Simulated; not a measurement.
# MnH2O2: one candidate structure, part 2 of 4

Aim: relax MnH2O2 from this start, structure listed in a database for this formula (Cm, No. 8), and see where it ends.

DFT PBE, scalar-relativistic, plane waves, PAW.

### 3 Full relaxation (candidate A)

input.yaml: that of step 2 with these lines changed.

```diff
@@ -6,3 +6,3 @@
   atoms:
-    - { symbol: Mn, position: [0.91289782, 0.91289782, 0.02225726], spin: 4.0 }
+    - { symbol: Mn, position: [0.91289782, 0.91289782, 0.02225726], spin: 4.61 }
     - { symbol: H, position: [0.57868567, 0.57868567, 0.46290034] }
@@ -14,3 +14,3 @@
 kpoints:
-  mp_grid: { grid: [6, 6, 4] }
+  mp_grid: { grid: [12, 12, 8] }
 hamiltonian:
@@ -18,4 +18,3 @@
 scf:
-  occupations: { method: gaussian, width: 0.1 }
-  lower_state_search: "off"
+  occupations: { method: gaussian, width: 0.02 }
 output:
@@ -27 +26,6 @@
   spin_polarized: true
+relax:
+  adjacent_minimum: "off"
+  f_tol: 0.01
+  max_steps: 80
+  cell: { stress_tol: 0.05 }
```

Command:

```sh
$ dft run input.yaml --threads 1 --pin off --max-ram 2560MiB --backend cpu --events-out ev --progress --plain --runs-dir out
```

Standard output:

```text
Warning: RAYON_NUM_THREADS=1 ignored (pool sized by the plan → 1); use --threads N
Engine: dft, x86_64-unknown-linux-gnu
Pseudopotentials: kind: paw
Pseudopotential: Mn, paw, valence charge 15, recommended cutoff 420 eV (normal), Mn.paw
Pseudopotential: H, paw, valence charge 1, recommended cutoff 420 eV (normal), H.paw
Pseudopotential: O, paw, valence charge 6, recommended cutoff 420 eV (normal), O.paw
Functional definition: PBE
  parameter kappa = 0.804
  parameter beta = 0.06672455060314922
  exchange = pbe_x(kappa = kappa, mu = beta*pi^2/3)
  correlation = pbe_c(beta = beta)
Crystal: 5 atoms, lattice volume = 44.054 Å³
Basis set: ecut = 420 eV, 915 PW (Γ), exchange–correlation on 48×48×64 points (8 copies of the dense FFT grid, shifted against one another)
Bands: 22, of which v1, the nominal top of the filled ones, is band 15 counted from 1 (14 counted from 0)
Symmetry: 2 space group operations
Space group: Cm (ITA 8), of the structure as read, at distance tolerance 3.5e-5 Å
Magnetic group: BNS 8.32 (UNI 39), of the structure as read, at distance tolerance 3.5e-5 Å
k-points: 320 of 1152 (time reversal used)
Non-local potential: Mn, projectors of the file, l = 0: 3, l = 1: 2, l = 2: 3, l = 3: 1
Non-local potential: H, projectors of the file, l = 0: 2, l = 1: 1
Non-local potential: O, projectors of the file, l = 0: 2, l = 1: 2, l = 2: 1
PAW form: soft (Blöchl's): semilocal exchange-correlation on the pseudo side does not see the compensation charge
PAW one-centre angular grid: Mn, 590 points (default); XC on 64 Gauss nodes
PAW one-centre angular grid: H, 110 points (default); XC on 64 Gauss nodes
PAW one-centre angular grid: O, 110 points (default); XC on 64 Gauss nodes
Initial density: superposition of atomic densities (chi_scale 0.1, normalization cell, long waves kept (reshape's long-wave potential 0.13 eV rms))
Starting moments: Σ|m| = 4.61 μB on 1 of 5 sites
Initial wavefunctions: pseudopotential atomic-orbital guess
Functional: x = pbe(κ = 0.804, μ = 0.2195149727645171), c = pbe(β = 0.06672455060314922)
SCF iter   1: F=—  HF=-5069.930352 eV  |F-HF|=—  |Δ(HF+E_count)|=         —  Δρ=1.27e-1 (↑1.27e-1 ↓7.47e-2)  dr2=1.75e1  dr2_m=5.45e-1  M=4.999 μB ∫|m|=4.999 μB  β_m=0.30  ethr=3.10e-3  ⟨swp⟩=5.0  Hψ=58415  notcnv=0
Mixer restart at iter 1: flushing history
preconditioner: auto → none  [insulator: Δε(μ)=0.024 eV  Ē_g=13.486 eV  σ=0.020 eV  W_gap=0.60  n_scr=8 (ndim 8)  ℏωp=25.6 eV  f_vac=0.000  D(μ)=0.17/eV (n_scr^D=0)  ε∞_Penn≈4.6]
SCF iter   2: F=—  HF=-5066.103250 eV  |F-HF|=—  |Δ(HF+E_count)|=    3.83e0  Δρ=3.63e-2 (↑3.63e-2 ↓2.60e-2)  dr2=1.10e0  dr2_m=1.11e-1  M=5.000 μB ∫|m|=5.000 μB  β_m=0.32  ethr=3.10e-3  ⟨swp⟩=3.3  Hψ=35770  notcnv=0  defer=1709
SCF iter   3: F=—  HF=-5065.937607 eV  |F-HF|=—  |Δ(HF+E_count)|=   1.66e-1  Δρ=1.89e-2 (↑1.89e-2 ↓1.75e-2)  dr2=1.99e-1  dr2_m=3.24e-2  M=5.000 μB ∫|m|=5.000 μB  β_m=0.39  ethr=3.10e-3  ⟨swp⟩=2.6  Hψ=26927  notcnv=0  defer=1678
SCF iter   4: F=—  HF=-5065.959203 eV  |F-HF|=—  |Δ(HF+E_count)|=         —  Δρ=8.23e-3 (↑7.74e-3 ↓8.23e-3)  dr2=3.63e-2  dr2_m=6.57e-3  M=5.000 μB ∫|m|=5.000 μB  β_m=0.39  ethr=6.86e-4  ⟨swp⟩=2.7  Hψ=21367  notcnv=0  defer=1678
Mixer restart at iter 4: flushing history
SCF iter   5: F=—  HF=-5065.960446 eV  |F-HF|=—  |Δ(HF+E_count)|=   1.24e-3  Δρ=5.32e-3 (↑4.82e-3 ↓5.32e-3)  dr2=1.22e-2  dr2_m=2.56e-3  M=5.000 μB ∫|m|=5.000 μB  β_m=0.61  ethr=1.25e-4  ⟨swp⟩=2.5  Hψ=21105  notcnv=0  defer=1678
SCF iter   6: F=—  HF=-5065.967405 eV  |F-HF|=—  |Δ(HF+E_count)|=   6.96e-3  Δρ=2.49e-3 (↑2.49e-3 ↓2.29e-3)  dr2=8.34e-3  dr2_m=4.47e-5  M=5.000 μB ∫|m|=5.000 μB  β_m=0.50  ethr=4.21e-5  ⟨swp⟩=2.5  Hψ=26067  notcnv=0  defer=1679
SCF iter   7: F=—  HF=-5065.965256 eV  |F-HF|=—  |Δ(HF+E_count)|=   2.15e-3  Δρ=3.05e-4 (↑1.86e-4 ↓3.05e-4)  dr2=3.24e-5  dr2_m=1.44e-5  M=5.000 μB ∫|m|=5.000 μB  β_m=0.67  ethr=2.88e-5  ⟨swp⟩=2.0  Hψ=22229  notcnv=0  defer=1678
SCF iter   8: F=—  HF=-5065.965313 eV  |F-HF|=—  |Δ(HF+E_count)|=   5.65e-5  Δρ=3.74e-4 (↑3.74e-4 ↓1.94e-4)  dr2=1.31e-4  dr2_m=5.89e-6  M=5.000 μB ∫|m|=5.000 μB  β_m=0.53  ethr=1.12e-7  ⟨swp⟩=2.5  Hψ=29014  notcnv=0  defer=1678
SCF iter   9: F=—  HF=-5065.965267 eV  |F-HF|=—  |Δ(HF+E_count)|=   4.58e-5  Δρ=4.26e-5 (↑3.36e-5 ↓4.26e-5)  dr2=2.03e-6  dr2_m=1.77e-7  M=5.000 μB ∫|m|=5.000 μB  β_m=0.55  ethr=1.12e-7  ⟨swp⟩=2.0  Hψ=24640  notcnv=0  defer=1678
SCF iter  10: F=—  HF=-5065.965272 eV  |F-HF|=—  |Δ(HF+E_count)|=   4.90e-6  Δρ=1.73e-5 (↑1.39e-5 ↓1.73e-5)  dr2=1.39e-7  dr2_m=5.53e-8  M=5.000 μB ∫|m|=5.000 μB  β_m=0.56  ethr=6.99e-9  ⟨swp⟩=2.0  Hψ=19567  notcnv=0  defer=1678
SCF iter  11: F=-5065.965272 eV  HF=-5065.965272 eV  |F-HF|=4.53e-8  |Δ(HF+E_count)|=   1.40e-8  Δρ=1.03e-5 (↑1.03e-5 ↓8.90e-6)  dr2=6.62e-8  dr2_m=1.94e-8  M=5.000 μB ∫|m|=5.000 μB  ethr=3.45e-10  ⟨swp⟩=8.6  Hψ=76029  notcnv=0
SCF 1 converged in 11 iterations: F = -5065.965272 eV  dr2 = 6.62e-8
relax step   1: F+E_penalty+E_count = -5065.96527191 eV  Δ(F+E_penalty+E_count) = +0.000e0 eV  max|allowed force component| = 2.959e-1 eV/Å  Δτ_max = 0.0000 Å  P = +3.656 GPa  Ω = 44.054 Å³  (11 SCF iters, dr2 threshold 1.00e-7 eV, accepted)
Crystal: 5 atoms, lattice volume = 46.879 Å³
Basis set: ecut = 420 eV, 917 PW (Γ), exchange–correlation on 48×48×64 points (8 copies of the dense FFT grid, shifted against one another)
Initial density: handed on by an earlier stage of this run
Starting moments: Σ|m| = 4.61 μB on 1 of 5 sites; this step starts from the density that it was given
Initial wavefunctions: those handed on with the density
iter 1 solved again at ethr=2.11e-4 eV; its pass at ethr=3.10e-3 eV (dr2=6.11e-2 eV) is discarded
SCF iter   1: F=—  HF=-5065.960037 eV  |F-HF|=—  |Δ(HF+E_count)|=         —  Δρ=1.09e-2 (↑1.09e-2 ↓9.60e-3)  dr2=6.03e-2  dr2_m=2.21e-3  M=5.000 μB ∫|m|=5.000 μB  β_m=0.30  ethr=2.11e-4  ⟨swp⟩=1.3  Hψ=78002  notcnv=0
preconditioner: auto → none  [insulator: Δε(μ)=0.395 eV  Ē_g=13.529 eV  σ=0.020 eV  W_gap=1.00  n_scr=8 (ndim 8)  ℏωp=24.9 eV  f_vac=0.103  D(μ)=0.00/eV (n_scr^D=0)  ε∞_Penn≈4.4]
SCF iter   2: F=—  HF=-5065.961897 eV  |F-HF|=—  |Δ(HF+E_count)|=   1.86e-3  Δρ=7.01e-3 (↑7.01e-3 ↓6.68e-3)  dr2=1.97e-2  dr2_m=7.39e-4  M=5.000 μB ∫|m|=5.000 μB  β_m=0.45  ethr=2.08e-4  ⟨swp⟩=2.5  Hψ=22137  notcnv=0
SCF iter   3: F=—  HF=-5065.969337 eV  |F-HF|=—  |Δ(HF+E_count)|=   7.44e-3  Δρ=2.56e-3 (↑2.56e-3 ↓2.48e-3)  dr2=2.85e-3  dr2_m=1.45e-4  M=5.000 μB ∫|m|=5.000 μB  β_m=0.52  ethr=6.79e-5  ⟨swp⟩=2.4  Hψ=21317  notcnv=0  defer=27
SCF iter   4: F=—  HF=-5065.971196 eV  |F-HF|=—  |Δ(HF+E_count)|=   1.86e-3  Δρ=4.50e-4 (↑4.50e-4 ↓2.76e-4)  dr2=1.69e-4  dr2_m=1.28e-5  M=5.000 μB ∫|m|=5.000 μB  β_m=0.48  ethr=9.83e-6  ⟨swp⟩=2.2  Hψ=24640  notcnv=0  defer=61
SCF iter   5: F=—  HF=-5065.971183 eV  |F-HF|=—  |Δ(HF+E_count)|=   1.29e-5  Δρ=1.60e-4 (↑1.59e-4 ↓1.60e-4)  dr2=1.16e-5  dr2_m=4.52e-6  M=5.000 μB ∫|m|=5.000 μB  β_m=0.59  ethr=5.81e-7  ⟨swp⟩=2.1  Hψ=23365  notcnv=0  defer=61
SCF iter   6: F=—  HF=-5065.971192 eV  |F-HF|=—  |Δ(HF+E_count)|=   8.91e-6  Δρ=4.06e-5 (↑3.42e-5 ↓4.06e-5)  dr2=9.41e-7  dr2_m=3.45e-7  M=5.000 μB ∫|m|=5.000 μB  β_m=0.58  ethr=4.00e-8  ⟨swp⟩=2.0  Hψ=19935  notcnv=0  defer=61
SCF iter   7: F=—  HF=-5065.971193 eV  |F-HF|=—  |Δ(HF+E_count)|=   1.01e-6  Δρ=1.95e-5 (↑1.84e-5 ↓1.95e-5)  dr2=2.94e-7  dr2_m=6.93e-8  M=5.000 μB ∫|m|=5.000 μB  β_m=0.56  ethr=3.25e-9  ⟨swp⟩=2.0  Hψ=20840  notcnv=0  defer=61
SCF iter   8: F=-5065.971193 eV  HF=-5065.971193 eV  |F-HF|=5.92e-8  |Δ(HF+E_count)|=   2.18e-7  Δρ=1.56e-5 (↑9.75e-6 ↓1.56e-5)  dr2=1.08e-7  dr2_m=4.58e-8  M=5.000 μB ∫|m|=5.000 μB  ethr=1.01e-9  ⟨swp⟩=3.8  Hψ=51305  notcnv=0
SCF 2 converged in 8 iterations: F = -5065.971193 eV  dr2 = 1.08e-7
relax step   2: F+E_penalty+E_count = -5065.97119339 eV  Δ(F+E_penalty+E_count) = -5.921e-3 eV  max|allowed force component| = 1.111e-1 eV/Å  Δτ_max = 0.0892 Å  P = +0.534 GPa  Ω = 46.879 Å³  energy of the carried Pulay correction = -1.244e-2 eV  (8 SCF iters, dr2 threshold 5.00e-7 eV, accepted)
Crystal: 5 atoms, lattice volume = 46.508 Å³
iter 1 solved again at ethr=1.35e-5 eV; its pass at ethr=3.10e-3 eV (dr2=3.91e-3 eV) is discarded
SCF iter   1: F=—  HF=-5065.974906 eV  |F-HF|=—  |Δ(HF+E_count)|=         —  Δρ=3.19e-3 (↑3.19e-3 ↓2.97e-3)  dr2=3.65e-3  dr2_m=1.20e-4  M=5.000 μB ∫|m|=5.000 μB  β_m=0.65  ethr=1.35e-5  ⟨swp⟩=2.1  Hψ=68764  notcnv=0
preconditioner: auto → none  [insulator: Δε(μ)=0.490 eV  Ē_g=13.470 eV  σ=0.020 eV  W_gap=1.00  n_scr=8 (ndim 8)  ℏωp=25.0 eV  f_vac=0.051  D(μ)=0.00/eV (n_scr^D=0)  ε∞_Penn≈4.4]
SCF iter   2: F=—  HF=-5065.975572 eV  |F-HF|=—  |Δ(HF+E_count)|=   6.66e-4  Δρ=1.33e-3 (↑1.33e-3 ↓1.11e-3)  dr2=9.19e-4  dr2_m=3.89e-5  M=5.000 μB ∫|m|=5.000 μB  β_m=0.49  ethr=1.26e-5  ⟨swp⟩=3.0  Hψ=27268  notcnv=0
SCF iter   3: F=—  HF=-5065.975563 eV  |F-HF|=—  |Δ(HF+E_count)|=   8.46e-6  Δρ=6.68e-4 (↑6.68e-4 ↓6.12e-4)  dr2=2.42e-4  dr2_m=8.70e-6  M=5.000 μB ∫|m|=5.000 μB  β_m=0.47  ethr=3.17e-6  ⟨swp⟩=2.3  Hψ=25930  notcnv=0
SCF iter   4: F=—  HF=-5065.975583 eV  |F-HF|=—  |Δ(HF+E_count)|=   1.96e-5  Δρ=9.05e-5 (↑9.05e-5 ↓8.08e-5)  dr2=4.81e-6  dr2_m=7.66e-7  M=5.000 μB ∫|m|=5.000 μB  β_m=0.52  ethr=8.36e-7  ⟨swp⟩=2.4  Hψ=19881  notcnv=0
SCF iter   5: F=—  HF=-5065.975587 eV  |F-HF|=—  |Δ(HF+E_count)|=   4.25e-6  Δρ=3.68e-5 (↑3.68e-5 ↓3.32e-5)  dr2=7.95e-7  dr2_m=1.64e-7  M=5.000 μB ∫|m|=5.000 μB  β_m=0.60  ethr=1.66e-8  ⟨swp⟩=2.0  Hψ=19394  notcnv=0
SCF iter   6: F=—  HF=-5065.975588 eV  |F-HF|=—  |Δ(HF+E_count)|=   1.08e-6  Δρ=1.44e-5 (↑1.44e-5 ↓1.31e-5)  dr2=1.03e-7  dr2_m=5.14e-8  M=5.000 μB ∫|m|=5.000 μB  β_m=0.58  ethr=2.74e-9  ⟨swp⟩=2.5  Hψ=21938  notcnv=0
SCF iter   7: F=-5065.975588 eV  HF=-5065.975588 eV  |F-HF|=6.88e-9  |Δ(HF+E_count)|=   6.91e-8  Δρ=7.48e-6 (↑3.41e-6 ↓7.48e-6)  dr2=1.40e-8  dr2_m=1.16e-8  M=5.000 μB ∫|m|=5.000 μB  ethr=3.54e-10  ⟨swp⟩=2.1  Hψ=44421  notcnv=0
SCF 3 converged in 7 iterations: F = -5065.975588 eV  dr2 = 1.40e-8
relax step   3: F+E_penalty+E_count = -5065.97558819 eV  Δ(F+E_penalty+E_count) = -4.395e-3 eV  max|allowed force component| = 5.707e-2 eV/Å  Δτ_max = 0.0253 Å  P = +0.159 GPa  Ω = 46.508 Å³  energy of the carried Pulay correction = -1.085e-2 eV  (7 SCF iters, dr2 threshold 5.00e-7 eV, accepted)
[... from here on, the SCF cycles and remarks between the steps are left out ...]
relax step   4: F+E_penalty+E_count = -5065.97597581 eV  Δ(F+E_penalty+E_count) = -3.876e-4 eV  max|allowed force component| = 2.471e-2 eV/Å  Δτ_max = 0.0052 Å  P = +0.040 GPa  Ω = 46.444 Å³  energy of the carried Pulay correction = -1.057e-2 eV  (5 SCF iters, dr2 threshold 3.37e-7 eV, accepted)
relax step   5: F+E_penalty+E_count = -5065.97601773 eV  Δ(F+E_penalty+E_count) = -4.192e-5 eV  max|allowed force component| = 3.099e-3 eV/Å  Δτ_max = 0.0018 Å  P = +0.002 GPa  Ω = 46.439 Å³  energy of the carried Pulay correction = -1.055e-2 eV  (6 SCF iters, dr2 threshold 3.82e-8 eV, accepted)
relax step   6: F+E_penalty+E_count = -5065.98926739 eV  Δ(F+E_penalty+E_count) = -1.325e-2 eV  max|allowed force component| = 7.273e-3 eV/Å  Δτ_max = 0.0000 Å  P = +0.403 GPa  Ω = 46.439 Å³  stress off target by 4.23e-1 GPa  SCF on the basis re-selected at this cell (its energy is not comparable with the rows above)  (9 SCF iters)
relax step   7: F+E_penalty+E_count = -5065.98846542 eV  Δ(F+E_penalty+E_count) = +8.020e-4 eV  max|allowed force component| = 3.981e-3 eV/Å  Δτ_max = 0.0111 Å  P = +0.148 GPa  Ω = 46.790 Å³  energy of the carried Pulay correction = -1.436e-3 eV  (6 SCF iters, dr2 threshold 4.48e-7 eV, accepted)
relax step   8: F+E_penalty+E_count = -5065.98761800 eV  Δ(F+E_penalty+E_count) = +8.474e-4 eV  max|allowed force component| = 1.232e-2 eV/Å  Δτ_max = 0.0050 Å  P = -0.133 GPa  Ω = 47.012 Å³  energy of the carried Pulay correction = -2.344e-3 eV  (6 SCF iters, dr2 threshold 1.08e-7 eV, accepted)
relax step   9: F+E_penalty+E_count = -5065.98769286 eV  Δ(F+E_penalty+E_count) = -7.486e-5 eV  max|allowed force component| = 1.540e-3 eV/Å  Δτ_max = 0.0024 Å  P = +0.005 GPa  Ω = 47.007 Å³  energy of the carried Pulay correction = -2.320e-3 eV  (6 SCF iters, dr2 threshold 1.15e-7 eV, accepted)
relax step  10: F+E_penalty+E_count = -5065.99013856 eV  Δ(F+E_penalty+E_count) = -2.446e-3 eV  max|allowed force component| = 4.195e-4 eV/Å  Δτ_max = 0.0000 Å  P = +0.036 GPa  Ω = 47.007 Å³  stress off target by 7.43e-2 GPa  SCF on the basis re-selected at this cell (its energy is not comparable with the rows above)  (7 SCF iters)
relax step  11: F+E_penalty+E_count = -5065.98986547 eV  Δ(F+E_penalty+E_count) = +2.731e-4 eV  max|allowed force component| = 8.121e-4 eV/Å  Δτ_max = 0.0031 Å  P = +0.004 GPa  Ω = 47.084 Å³  energy of the carried Pulay correction = -2.920e-4 eV  (6 SCF iters, dr2 threshold 1.38e-8 eV, accepted)
iter 1 solved again at ethr=3.51e-8 eV; its pass at ethr=3.10e-3 eV (dr2=1.02e-5 eV) is discarded
SCF iter   1: F=—  HF=-5065.990145 eV  |F-HF|=—  |Δ(HF+E_count)|=         —  Δρ=8.28e-6 (↑8.28e-6 ↓7.77e-6)  dr2=1.52e-8  dr2_m=6.88e-10  M=5.000 μB ∫|m|=5.000 μB  β_m=0.65  ethr=3.51e-8  ⟨swp⟩=3.1  Hψ=98491  notcnv=0
preconditioner: auto → none  [insulator: Δε(μ)=0.462 eV  Ē_g=13.432 eV  σ=0.020 eV  W_gap=1.00  n_scr=8 (ndim 8)  ℏωp=24.8 eV  f_vac=0.060  D(μ)=0.00/eV (n_scr^D=0)  ε∞_Penn≈4.4]
SCF iter   2: F=—  HF=-5065.990142 eV  |F-HF|=—  |Δ(HF+E_count)|=   3.84e-6  Δρ=2.82e-6 (↑2.82e-6 ↓2.67e-6)  dr2=2.68e-9  dr2_m=1.26e-10  M=5.000 μB ∫|m|=5.000 μB  β_m=0.58  ethr=5.23e-11  ⟨swp⟩=2.3  Hψ=21947  notcnv=0
SCF iter   3: F=—  HF=-5065.990142 eV  |F-HF|=—  |Δ(HF+E_count)|=   5.47e-9  Δρ=1.10e-6 (↑1.09e-6 ↓1.10e-6)  dr2=1.32e-9  dr2_m=7.38e-12  M=5.000 μB ∫|m|=5.000 μB  β_m=0.48  ethr=9.25e-12  ⟨swp⟩=2.0  Hψ=20794  notcnv=0
SCF iter   4: F=—  HF=-5065.990142 eV  |F-HF|=—  |Δ(HF+E_count)|=  1.55e-10  Δρ=2.95e-7 (↑2.95e-7 ↓2.41e-7)  dr2=2.68e-11  dr2_m=6.71e-12  M=5.000 μB ∫|m|=5.000 μB  β_m=0.58  ethr=4.56e-12  ⟨swp⟩=2.0  Hψ=19918  notcnv=0
SCF iter   5: F=-5065.990142 eV  HF=-5065.990142 eV  |F-HF|=7.28e-12  |Δ(HF+E_count)|=  1.16e-10  Δρ=1.54e-7 (↑6.59e-8 ↓1.54e-7)  dr2=1.33e-11  dr2_m=3.03e-12  M=5.000 μB ∫|m|=5.000 μB  ethr=1.00e-12  ⟨swp⟩=2.9  Hψ=43029  notcnv=0
SCF 12 converged in 5 iterations: F = -5065.990142 eV  dr2 = 1.33e-11
relax step  12: F+E_penalty+E_count = -5065.99014152 eV  Δ(F+E_penalty+E_count) = -2.761e-4 eV  max|allowed force component| = 6.477e-4 eV/Å  Δτ_max = 0.0000 Å  P = +0.006 GPa  Ω = 47.084 Å³  stress off target by 2.04e-2 GPa  SCF on the basis re-selected at this cell (its energy is not comparable with the rows above)  (5 SCF iters)
basis re-selected at this cell: Δ(F+E_penalty+E_count) = -2.761e-4 eV, ΔP = +0.002 GPa vs the last step (what re-selecting the basis moved, of the pressure what is left beyond the Pulay correction that the steps carried, after the strain that the cell walked since its last selection, with what the two solves' SCF thresholds leave and, on support functions, any second-order correction that the steps lacked; it is no measure of the basis error at this ecutwfc). This SCF's stress stands 2.04e-2 GPa from its target on what of the cell is left free (relax.cell.stress_tol is 5.00e-2 GPa) and its largest allowed force component is 6.48e-4 eV/Å (relax.f_tol is 1.00e-2 eV/Å): within both
SCF converged after 5 iterations
Magnetization: 5.0000 μB (17.0000 up, 12.0000 down)
Absolute magnetization: 5.0000 μB (∫|ρ↑−ρ↓|, with the PAW one-centre terms)
Spin contamination: 0.0045 ħ² per cell (⟨S²⟩ above its minimum at these occupations)
Per-site moments (μB) at R_I (Å): [(4.21820267828602, 0.9132696471554735), (0.004175652979368543, 0.4013413592931044), (0.004175552477015685, 0.40134059622642254), (0.04363434804817191, 0.4013413592931044), (0.04363396379816055, 0.40134059622642254)]
Free energy (F): -5065.990142 eV
Harris-Foulkes:  -5065.990142 eV  (|F-HF|=7.28e-12)
Internal energy: -5065.990142 eV  (E = F + TS)
E sigma→0 (E₀):  -5065.990142 eV
Fermi energy:    7.098672 eV
--- Per-component energies (eV) ---
  E_band       = -399.452067
  E_kinetic    = 676.096747
  E_local      = -3569.404427  (includes V_loc(G=0)·N_el)
  E_nonlocal   = 355.390873
  E_hartree    = 1437.438772
  E_xc         = -274.873503
  E_vxc        = -351.084388  (∫ρ·V_xc dr)
  E_paw        = -1626.661537  (= ΣΔE_a)
  E_vpaw       = -385.331043  (= ΣTr[D̂ρ^β])
  E_aug_tail   = 0.002496  (compensation charges beyond the density's cutoff)
  E_ewald      = -2063.979563
  E_smearing   = -0.000000  (= −TS)
  E_closure    = 0.000000  (closes the sum)
  Σ components = -5065.990142   (vs F -5065.990142, Δ=0.00e0)
--- Forces (eV/Å), atoms counted from 1 ---
  atom   1  Mn    -0.00033359     0.00000000    -0.00013089
  atom   2  H      0.00015568     0.00000000     0.00054077
  atom   3  H      0.00012823     0.00000000    -0.00058829
  atom   4  O      0.00006131     0.00000000    -0.00046918
  atom   5  O     -0.00001167     0.00000000     0.00064771
  max |Σ_I F_I| component: 1.22e-7 eV/Å
--- Stress (GPa, compression-positive) ---
       -0.001755       0.000000       0.000436
        0.000000      -0.001430       0.000000
        0.000436       0.000000       0.020429
  P = ⅓ Tr σ = 0.0057 GPa (0.057 kbar)
--- Band table (eV; the first three rows and the last of 640) ---
  k-point 0 ↑: bands = ["-74.2672", "-43.0737", "-43.0031", "-43.0031", "-14.0665", "-13.1290", "-2.6926", "0.4065", "1.5888", "1.5888", "3.5787", "3.5787", "4.6558", "4.6558", "4.7371", "6.7584", "6.7585", "7.3292", "11.5015", "14.9966", "19.2577", "19.2579"]
  k-point 1 ↑: bands = ["-74.2672", "-43.0737", "-43.0031", "-43.0031", "-14.0346", "-13.1693", "-2.6073", "0.2595", "1.5982", "1.5982", "3.5583", "3.5584", "4.6540", "4.6540", "4.7319", "6.7747", "6.7748", "7.5368", "11.5094", "14.8486", "19.0099", "19.2435"]
  k-point 2 ↑: bands = ["-74.2672", "-43.0737", "-43.0031", "-43.0031", "-13.9424", "-13.2816", "-2.3672", "-0.1187", "1.6214", "1.6214", "3.5093", "3.5094", "4.6495", "4.6495", "4.7195", "6.8136", "6.8137", "8.0896", "11.4111", "14.6450", "18.0818", "19.2198"]
  k-point 319 ↓: bands = ["-69.2743", "-38.1904", "-38.1316", "-38.1083", "-13.2867", "-13.1650", "-1.2480", "-1.0865", "1.9021", "2.4045", "2.7724", "3.0288", "8.5948", "9.3629", "9.5373", "9.9321", "10.3869", "12.3831", "12.6317", "15.1826", "16.0944", "16.6140"]
--- Relaxed structure (9 steps of the walk, 9 accepted, 3 SCFs on fresh bases) ---
  F+E_penalty+E_count = -5065.99014152 eV   max|allowed force component| = 6.477e-4 eV/Å   (the final SCF, on the basis selected at the relaxed cell)
  cell:  # Å, volume = 47.0844 Å³
    - [2.9107515753214113, -1.6805162329793257, 0.0026756979576844247]
    - [2.9107515753214113, 1.6805162329793257, 0.002675697957684395]
    - [-0.004476523236620016, -4.1371419396041125e-17, 4.8128085344758]
  atoms:
    - { symbol: Mn, position: [0.9121416918545346, 0.9121416918545346, 0.02208172752043608] }
    - { symbol: H, position: [0.578758460411098, 0.578758460411098, 0.44573604476446665] }
    - { symbol: H, position: [0.2454274963757514, 0.24542749637575142, 0.5984212832245025] }
    - { symbol: O, position: [0.5787943957326815, 0.5787943957326815, 0.24357792914462717] }
    - { symbol: O, position: [0.24546376562593428, 0.2454637656259343, 0.8005790153459672] }
--- Löwdin populations: 5 sites ---
  site symbol       q [e]    m [muB]
     0     Mn     13.7184     4.6936
     1      H      0.6411     0.0098
     2      H      0.6411     0.0098
     3      O      6.9002     0.1306
     4      O      6.9002     0.1306
  spilling = 0.006865 (of n_electrons = 29.000000)
```

Run time: 6.1 min. Hardware: 1 thread of Intel Xeon 6975P-C (Granite Rapids), shared host; peak memory 0.89 GiB.

Relaxation path:

```
step  E - E(step 1) (eV/cell)  largest force component (eV/Å)  pressure (GPa)  volume (Å³)
   1                   0.0000                          0.2959            3.66        44.05
   2                  -0.0059                          0.1111            0.53        46.88
   3                  -0.0103                          0.0571            0.16        46.51
   4                  -0.0107                          0.0247            0.04        46.44
   5                  -0.0107                          0.0031            0.00        46.44
   6                  -0.0240                          0.0073            0.40        46.44
   7                  -0.0232                          0.0040            0.15        46.79
   8                  -0.0223                          0.0123           -0.13        47.01
   9                  -0.0224                          0.0015            0.00        47.01
  10                  -0.0249                          0.0004            0.04        47.01
  11                  -0.0246                          0.0008            0.00        47.08
  12                  -0.0249                          0.0006            0.01        47.08
```

Step 1 is the start. Steps 6, 10, 12 each repeat the geometry before them on a plane-wave basis chosen anew, so the energy can jump there without any move.

Lengths and angles in the start's conventional setting:

|  | before | after | change |
| --- | --- | --- | --- |
| a (Å) | 5.741 | 5.822 | +1.4 % |
| b (Å) | 3.317 | 3.361 | +1.3 % |
| c (Å) | 4.626 | 4.813 | +4.0 % |
| β (°) | 90.11 | 90.00 | -0.1 % |
| volume (Å³/atom) | 8.81 | 9.42 | +6.9 % |
| shortest distance (Å) | 0.967 | 0.973 | +0.6 % |
| space group (0.01 Å) | Cm | P-3m1 | changed |

Site by site:

```csv
atom,moment in the atom's sphere (μB),Löwdin electrons
Mn1,4.22,13.72
H2,0.00,0.64
H3,0.00,0.64
O4,0.04,6.90
O5,0.04,6.90
```

The Löwdin counts miss 0.20 of the 29 electrons, which the atomic orbitals do not span, so they are no charges.

[end of part 2 of 4]
